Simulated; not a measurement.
# CH3I on InP (111), part 2 of 4

Aim: for InP, adsorb CH3I from several starts and take the binding apart.

DFT PBE+D3(BJ), scalar-relativistic, plane waves, PAW. Earlier steps stand in the parts before.

## Step 3: CH3I, donor, over a top (In) site

The COD entry's cell or inner coordinates are ideal or old and differ from later refinements, so a difference from it is no clean test against experiment.

Input file input.yaml:

```yaml
crystal:
  lattice:
    - [8.3347933232, 0.0, 0.0]
    - [-4.1673966616, 7.2181427532, 0.0]
    - [0.0, 0.0, 24.755131407]
  atoms:
    - { symbol: P, position: [0.5, 0.0, 0.3231653215] }
    - { symbol: P, position: [0.5, 0.5, 0.3231653215] }
    - { symbol: P, position: [0.0, 0.0, 0.3231653215] }
    - { symbol: P, position: [0.0, 0.5, 0.3231653215] }
    - { symbol: In, position: [0.1666666667, 0.8333333333, 0.3575285518] }
    - { symbol: In, position: [0.1666666667, 0.3333333333, 0.3575285518] }
    - { symbol: In, position: [0.6666666667, 0.8333333333, 0.3575285518] }
    - { symbol: In, position: [0.6666666667, 0.3333333333, 0.3575285518] }
    - { symbol: P, position: [0.6666666667, 0.8333333333, 0.4710064452] }
    - { symbol: P, position: [0.6666666667, 0.3333333333, 0.4710064452] }
    - { symbol: P, position: [0.1666666667, 0.8333333333, 0.4710064452] }
    - { symbol: P, position: [0.1666666667, 0.3333333333, 0.4710064452] }
    - { symbol: In, position: [0.3333333333, 0.6666666667, 0.4926342114] }
    - { symbol: In, position: [0.3333333333, 0.1666666667, 0.4926342114] }
    - { symbol: In, position: [0.8333333333, 0.6666666667, 0.4926342114] }
    - { symbol: In, position: [0.8333333333, 0.1666666667, 0.4926342114] }
    - { symbol: C, position: [0.3333333333, 0.6666666667, 0.712871378] }
    - { symbol: I, position: [0.3333333333, 0.6666666667, 0.6267478198] }
    - { symbol: H, position: [0.3441779497, 0.797232005, 0.727809695] }
    - { symbol: H, position: [0.2027702799, 0.5469395838, 0.727809695] }
    - { symbol: H, position: [0.4530517704, 0.6558284113, 0.727809695] }
    - { symbol: C, position: [0.8333333333, 1.1666666667, 0.712871378] }
    - { symbol: I, position: [0.8333333333, 1.1666666667, 0.6267478198] }
    - { symbol: H, position: [0.7210484864, 1.0311953889, 0.727809695] }
    - { symbol: H, position: [0.9688093232, 1.1898620538, 0.727809695] }
    - { symbol: H, position: [0.8101421904, 1.2789425573, 0.727809695] }
basis:
  ecutwfc: 420
kpoints:
  mp_grid: { grid: [2, 2, 1] }
hamiltonian:
  xc: pbe
  dispersion: d3bj
scf:
  occupations: { method: gaussian, width: 0.05 }
output:
  forces: true
  eigenvalues: true
  write_density: true
  write_potential: true
  elf: true
  volumetric_format: npy
relax:
  adjacent_minimum: "off"
  f_tol: 0.04
  max_steps: 100
  constraints: [{ sites: [0, 1, 2, 3, 4, 5, 6, 7] }]
efield:
  axis: 3
  dipole_correction: true
  ramp_width: 0.04
```

On the command line:

```console
> dft run input.yaml --threads 4 --pin off --max-ram 10240MiB --backend cpu --events-out ev --progress --plain --runs-dir out
```

Log:

```text
Warning: RAYON_NUM_THREADS=4 ignored (pool sized by the plan → 4); use --threads N
Engine: dft, x86_64-unknown-linux-gnu
Pseudopotentials: kind: paw
Pseudopotential: P, paw, valence charge 5, recommended cutoff 420 eV (normal), P.paw
Pseudopotential: In, paw, valence charge 13, recommended cutoff 420 eV (normal), In.paw
Pseudopotential: C, paw, valence charge 4, recommended cutoff 420 eV (normal), C.paw
Pseudopotential: I, paw, valence charge 17, recommended cutoff 420 eV (normal), I.paw
Pseudopotential: H, paw, valence charge 1, recommended cutoff 420 eV (normal), H.paw
Functional definition: PBE
  parameter kappa = 0.804
  parameter beta = 0.06672455060314922
  exchange = pbe_x(kappa = kappa, mu = beta*pi^2/3)
  correlation = pbe_c(beta = beta)
Crystal: 26 atoms, lattice volume = 1489.311 Å³
Basis set: ecut = 420 eV, 28991 PW (Γ), exchange–correlation on 120×120×360 points (8 copies of the dense FFT grid, shifted against one another)
Bands: 122, of which v1, the nominal top of the filled ones, is band 96 counted from 1 (95 counted from 0)
Symmetry: 1 space group operations
Space group: P1 (ITA 1), of the structure as read, at distance tolerance 1.1e-4 Å
k-points: 4
Non-local potential: P, projectors of the file, l = 0: 2, l = 1: 2, l = 2: 2
Non-local potential: In, projectors of the file, l = 0: 2, l = 1: 2, l = 2: 2, l = 3: 2
Non-local potential: C, projectors of the file, l = 0: 2, l = 1: 2, l = 2: 1
Non-local potential: I, projectors of the file, l = 0: 2, l = 1: 2, l = 2: 2, l = 3: 2
Non-local potential: H, projectors of the file, l = 0: 2, l = 1: 1
PAW form: soft (Blöchl's): semilocal exchange-correlation on the pseudo side does not see the compensation charge
PAW one-centre angular grid: P, 110 points (default); XC on 64 Gauss nodes
PAW one-centre angular grid: In, 590 points (default); XC on 64 Gauss nodes
PAW one-centre angular grid: C, 110 points (default); XC on 64 Gauss nodes
PAW one-centre angular grid: I, 590 points (default); XC on 64 Gauss nodes
PAW one-centre angular grid: H, 110 points (default); XC on 64 Gauss nodes
Initial density: superposition of atomic densities (neutral atoms: chi_scale 0, normalization atom), corrected by the library's trained network
Initial wavefunctions: pseudopotential atomic-orbital guess
Functional: x = pbe(κ = 0.804, μ = 0.2195149727645171), c = pbe(β = 0.06672455060314922)
SCF iter   1: F=—  HF=-66453.060649 eV  |F-HF|=—  |Δ(HF+E_count)|=         —  Δρ=2.93e-3  dr2=2.59e0  ethr=1.77e-3  p=0.737 e·Å  D=8.95e-2 V/Å  ΔV_dip=-2.22 eV  dr2_dipole=1.16e0  V_vac-E_F(+/−)=3.34/5.56 eV  ⟨swp⟩=8.0  Hψ=2305  notcnv=0  defer=41
efield: sawtooth ramp at fractional position 0.0055 (placed from the atoms, in the widest stretch of the axis that holds none; the zero of the levels goes with the place), width 0.0400; the density the first Hamiltonian is built on has a dipole p = 0.737 e·Å; the dipole correction subtracts the counter field D = 8.95e-2 V/Å, which shifts the + side's vacuum level by -2.22 eV against the − side's; the planar-averaged density in the ramp window peaks in size at 4.1e-5 e/Å³
preconditioner: auto → Resta (q_TF=auto, 1.939 Å⁻¹)  ε∞=2.0  [insulator: Δε(μ)=0.256 eV  Ē_g=12.707 eV  σ=0.050 eV  W_gap=1.00  n_scr=188 (ndim 8)  ℏωp=12.6 eV  f_vac=0.572  D(μ)=0.02/eV (n_scr^D=0)  ε∞_Penn≈2.0  vacuum switching on, ρ_ref=1.2e-2 e/Å³]
SCF iter   2: F=—  HF=-66459.927146 eV  |F-HF|=—  |Δ(HF+E_count)|=    6.87e0  Δρ=2.47e-2  dr2=1.80e2  ethr=1.35e-3  p=1.975 e·Å  D=2.40e-1 V/Å  ΔV_dip=-5.94 eV  dr2_dipole=9.81e1  V_vac-E_F(+/−)=0.68/6.63 eV  ⟨swp⟩=4.2  Hψ=813  notcnv=0  defer=70  recentre
preconditioner: auto → LDOS  [metal: Δε(μ)=0.037 eV  Ē_g=12.209 eV  σ=0.050 eV  W_gap=0.37  n_scr=188 (ndim 8)  ℏωp=12.6 eV  f_vac=0.571  D(μ)=52.88/eV (n_scr^D=432)  β→1.0]
[... 37 lines left out ...]
--- Per-component energies (eV) ---
  E_band       = -2632.445146
  E_kinetic    = 3126.732263
  E_local      = -106563.744474  (includes V_loc(G=0)·N_el)
  E_nonlocal   = 3091.396436
  E_hartree    = 51364.540270
  E_xc         = -2608.605376
  E_vxc        = -1709.692893  (∫ρ·V_xc dr)
  E_paw        = -47627.683124  (= ΣΔE_a)
  E_vpaw       = -3336.325993  (= ΣTr[D̂ρ^β])
  E_aug_tail   = -0.007885  (compensation charges beyond the density's cutoff)
  E_efield     = 0.048643  (sawtooth field / dipole correction)
  E_vefield    = 30.088328  (∫n·V_field dr)
  E_ewald      = 32767.945785
  E_disp       = -4.307149  (pairwise vdW)
  E_smearing   = -0.021879  (= −TS)
  E_closure    = 0.000000  (closes the sum)
  Σ components = -66453.706491   (vs F -66453.706491, Δ=0.00e0)
--- Forces (eV/Å), atoms counted from 1 ---
  atom   1  P     -0.04745788    -0.05490154    -0.04387107
  atom   2  P     -0.00175351    -0.00009478     0.18638554
  atom   3  P      0.07831217     0.04366739    -0.03895582
  atom   4  P      0.00456569     0.03721578    -0.03110162
  atom   5  In     0.00323774     0.00722121    -0.01185260
  atom   6  In    -0.17695260    -0.09565880     0.08552298
  atom   7  In    -0.00133542     0.17352790    -0.05342925
  atom   8  In     0.13947780    -0.10767879    -0.09863054
  atom   9  P     -0.00033039    -0.00021573     0.00315164
  atom  10  P      0.00033429     0.00137392     0.00431642
  atom  11  P     -0.00038105     0.00180399     0.00086203
  atom  12  P     -0.00030012     0.00012971    -0.00183328
  atom  13  In    -0.00056451    -0.00041392     0.00432345
  atom  14  In     0.00068497    -0.00177961     0.00035906
  atom  15  In     0.00306595    -0.00155475     0.00622578
  atom  16  In     0.00111849     0.00191246     0.00253737
  atom  17  C      0.00220441    -0.00079700     0.00240615
  atom  18  I      0.00534174    -0.00485583    -0.00388894
  atom  19  H      0.00143538    -0.00094532    -0.00417921
  atom  20  H     -0.00085660    -0.00445954     0.00189593
  atom  21  H     -0.00558918     0.00803800    -0.00202338
  atom  22  C      0.00119127     0.00116486     0.02181048
  atom  23  I     -0.01323892    -0.00019048    -0.00657377
  atom  24  H      0.00075633    -0.00218258    -0.01535147
  atom  25  H      0.00156480     0.00888025    -0.00239497
  atom  26  H      0.00541560    -0.00916618    -0.00574201
  max |Σ_I F_I| component: 5.35e-5 eV/Å
--- Band table (eV) ---
[... 4 lines left out ...]
--- Relaxed structure (69 steps of the walk, 67 accepted, 0 SCFs on fresh bases) ---
  F+E_penalty+E_count = -66453.70649084 eV   max|allowed force component| = 2.181e-2 eV/Å
  atoms:
    - { symbol: P, position: [0.5, 0.0, 0.3231653215] }
    - { symbol: P, position: [0.5, 0.5, 0.3231653215] }
    - { symbol: P, position: [0.0, 0.0, 0.3231653215] }
    - { symbol: P, position: [0.0, 0.5, 0.3231653215] }
    - { symbol: In, position: [0.1666666667, 0.8333333333, 0.3575285518] }
    - { symbol: In, position: [0.1666666667, 0.3333333333, 0.3575285518] }
    - { symbol: In, position: [0.6666666667000001, 0.8333333333, 0.3575285518] }
    - { symbol: In, position: [0.6666666667, 0.3333333333, 0.3575285518] }
    - { symbol: P, position: [0.680830382775429, 0.8555655344142719, 0.4650440628697415] }
    - { symbol: P, position: [0.6675271952225625, 0.31483750572099006, 0.46510743298883556] }
    - { symbol: P, position: [0.16526602019794612, 0.8351551804157695, 0.46769614847930185] }
    - { symbol: P, position: [0.13802433111227574, 0.32760389363842496, 0.469970920657188] }
    - { symbol: In, position: [0.34256525263486665, 0.6680464687717261, 0.4856187461242481] }
    - { symbol: In, position: [0.3300718080651138, 0.17937655396753335, 0.48190831748429547] }
    - { symbol: In, position: [0.8197015565785828, 0.654985162985688, 0.48333364785274746] }
    - { symbol: In, position: [0.8188772873663953, 0.16046788720657754, 0.5246764035705189] }
    - { symbol: C, position: [0.26781229362108694, 0.45776424912248564, 0.6375365062808486] }
    - { symbol: I, position: [0.4471565401818658, 0.7460165307754165, 0.6147809293881114] }
    - { symbol: H, position: [0.1907931827749441, 0.4562363856011269, 0.6733640218827734] }
    - { symbol: H, position: [0.17593571934960092, 0.3906445807119954, 0.6030903991546545] }
    - { symbol: H, position: [0.35877653105246476, 0.40106014525515876, 0.6453300755501055] }
    - { symbol: C, position: [0.9972406299198178, 1.8686457368636533, 0.6258710350945935] }
    - { symbol: I, position: [0.8633153221161137, 1.5731505911442674, 0.6096520536135678] }
    - { symbol: H, position: [1.037252386160313, 1.8895910710916526, 0.668416954196519] }
    - { symbol: H, position: [1.1173267034132388, 1.9318968207918081, 0.598975459668246] }
    - { symbol: H, position: [0.8966028673931001, 1.9123485431131957, 0.6162945694233771] }
```

Wall time 9.5 min (4 threads of AMD EPYC 9R45 (Zen 5), shared host); peak memory 4 GiB.

The steps of the relaxation:

```
step  energy from step 1 (eV/cell)  largest force component (eV/Å)
   1                        0.0000                          1.3317
   2                       -0.0627                          0.3944
   3                       -0.1502                          0.2508
   4                       -0.1531                          0.3563
   5                       -0.1962                          0.0829
   6                       -0.2019                          0.0533
   7                       -0.2214                          0.1013
   8                       -0.2522                          0.2108
   9                       -0.2841                          0.3559
  10                       -0.3123                          0.3800
  11                       -0.3518                          0.2014
  12                       -0.3929                          0.1705
  13                       -0.4263                          0.1705
  14                       -0.4539                          0.1567
  15                       -0.4760                          0.3023
  16                       -0.4894                          0.3505
  17                       -0.5042                          0.2889
  18                       -0.5142                          0.2620
  19                       -0.5223                          0.2181
  20                       -0.5259                          0.1311
  21                       -0.5301                          0.0939
  22                       -0.5328                          0.2684
  23                       -0.5269                          0.4718
  24                       -0.5409                          0.1576
  25                       -0.5464                          0.0665
  26                       -0.5530                          0.0570
  27                       -0.5612                          0.1123
  28                       -0.5680                          0.1867
  29                       -0.5795                          0.1536
  30                       -0.5913                          0.1190
  31                       -0.5954                          0.1850
  32                       -0.6157                          0.1027
  33                       -0.6252                          0.1281
  34                       -0.6356                          0.1449
  35                       -0.6434                          0.2304
  36                       -0.6487                          0.3115
  37                       -0.6541                          0.2964
  38                       -0.6615                          0.2271
  39                       -0.6675                          0.1125
  40                       -0.6728                          0.1116
  41                       -0.6786                          0.0635
  42                       -0.6828                          0.0758
  43                       -0.6871                          0.0833
  44                       -0.6924                          0.0746
  45                       -0.6971                          0.0801
  46                       -0.7033                          0.0686
  47                       -0.7102                          0.1506
  48                       -0.7182                          0.1553
  49                       -0.7285                          0.1663
  50                       -0.7408                          0.1990
  51                       -0.7551                          0.2834
  52                       -0.7703                          0.2654
  53                       -0.7879                          0.2494
  54                       -0.8030                          0.2304
  55                       -0.8229                          0.2104
  56                       -0.8364                          0.1681
  57                       -0.8487                          0.1113
  58                       -0.8589                          0.1495
  59                       -0.8653                          0.1431
  60                       -0.8728                          0.2250
  61                       -0.8765                          0.2662
  62                       -0.8768                          0.2625
  63                       -0.8806                          0.1780
  64                       -0.8664                          0.2437
  65                       -0.8824                          0.0484
  66                       -0.8836                          0.0261
  67                       -0.8846                          0.0512
  68                       -0.8849                          0.0319
  69                       -0.8851                          0.0218
```

Step 1 is the start. Steps 23, 64 were tried and not accepted.

From the log: work function 3.23 eV (top face), 5.92 eV (bottom face); dipole along +c 0.895 e·Å per cell.

Density in a lattice plane of the grid's cell (edges 8.33 and 24.76 Å, at 0.176 of the third edge), which holds In and P and H.

Ten even steps from '0' (0.00 e/Å³) to '9' (7.08 e/Å³):
```
00000000
00000000
00000000
00000000
00000000
00000000
00000000
00010000
00000000
00000000
00000000
00000000
00290029
00000000
00000000
00000000
00000000
00000000
00000000
00000000
```
Columns run along the first of these edges and rows up along the second, over one cell in 8 and 20 even steps from the bottom left corner. Atoms in the plane (fractional): In at (0.83, 0.36), In at (0.33, 0.36), P at (0.84, 0.47), H at (0.46, 0.67), H at (0.39, 0.60).

ELF in the same plane.

Ten even steps from ' ' (0.00) to '@' (1.00):
```
                
                
                
                
                
**    %%@@    ..
::  ..**##    ..
@@  ..@@--    ++
    ..          
==::####==::%%%%
++::%%**++..%%++
..  ::::..  ::::
--==::  --==::  
==++....==++....
..::      ..    
                
                
                
                
                
```
Columns run along the first of these edges and rows up along the second, over one cell in 8 and 20 even steps from the bottom left corner. Atoms in the plane (fractional): In at (0.83, 0.36), In at (0.33, 0.36), P at (0.84, 0.47), H at (0.46, 0.67), H at (0.39, 0.60).

Both are smooth fields of the valence electrons: close to the nuclei they are not physical.

The highest ELF values outside the cores: 1.00 at H; 0.96 beside P, off the lines to its neighbours, 1.0 Å from P; 0.92 on the P–In line, 0.9 Å from P.

(Continued in part 3 of 4.)
